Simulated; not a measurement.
MnRu:

```
CELL_PARAMETERS angstrom
2.62522 0.00000 0.00000
-1.31261 2.27351 0.00000
0.00000 0.00000 4.06551
ATOMIC_POSITIONS crystal
Ru 0.33333 0.66667 0.00000
Mn 0.66667 0.33333 0.50000
```

The cell comes from a database or a generator and needn't be the stable form of this composition.

Alike in all runs: program unnamed; functional PBEsol; potentials or basis built-in PAW; cutoff 420 eV (not typed: the program's choice for these potentials); k mesh 10 × 10 × 6; occupations fermi-dirac, width 0.05 eV.

The same cell was started in several ways:

| start | free energy over the lowest (meV/atom) | net moment (μB) | site or absolute moments (μB) | gap |
| --- | --- | --- | --- | --- |
| collinear spin, ferromagnetic start of up to 6 μB; fixed moment 7.5 | 2712.9 | 7.50 | Ru +2.39; Mn +4.21 | - |
| collinear spin, ferromagnetic start of up to 0.96 μB; fixed moment 1.2 | 71.6 | 1.20 | Ru +0.03; Mn +1.10 | - |
| collinear spin, program default start; fixed moment 0 | 0.0 | 0.00 | - | - |
| collinear spin, ferromagnetic start of up to 3.04 μB; fixed moment 3.8 | 484.6 | 3.80 | Ru +0.44; Mn +3.08 | - |
| collinear spin, ferromagnetic start of up to 2 μB; fixed moment 2.5 | 238.8 | 2.50 | Ru +0.13; Mn +2.20 | - |
| collinear spin, ferromagnetic start of up to 4.96 μB; fixed moment 6.2 | 1499.2 | 6.20 | Ru +1.78; Mn +3.85 | - |
| collinear spin, ferromagnetic start of up to 8 μB; fixed moment 10 | 7990.8 | 10.00 | Ru +3.36; Mn +4.91 | - |
| collinear spin, ferromagnetic start of up to 4 μB; fixed moment 5 | 891.1 | 5.00 | Ru +1.09; Mn +3.51 | - |

All polarised runs hold their moment fixed, so the table maps the energy against it. A still lower state may exist.

Caveats: the total moment is fixed, so each spin has its own Fermi level.

Time and hardware: 8 timed runs behind this (PBEsol single point; inputs of 2 atoms) took 3.7 to 11 s of wall time each (median 8.2 s), on 2 threads of AMD EPYC 7R43 (Zen 3). Launch command: `dft run input.yaml --threads 2 --pin off --max-ram 5632MiB --backend cpu --events-out ev --progress --plain --runs-dir out`. The hosts were shared, so the times are rough. The program was a development build.
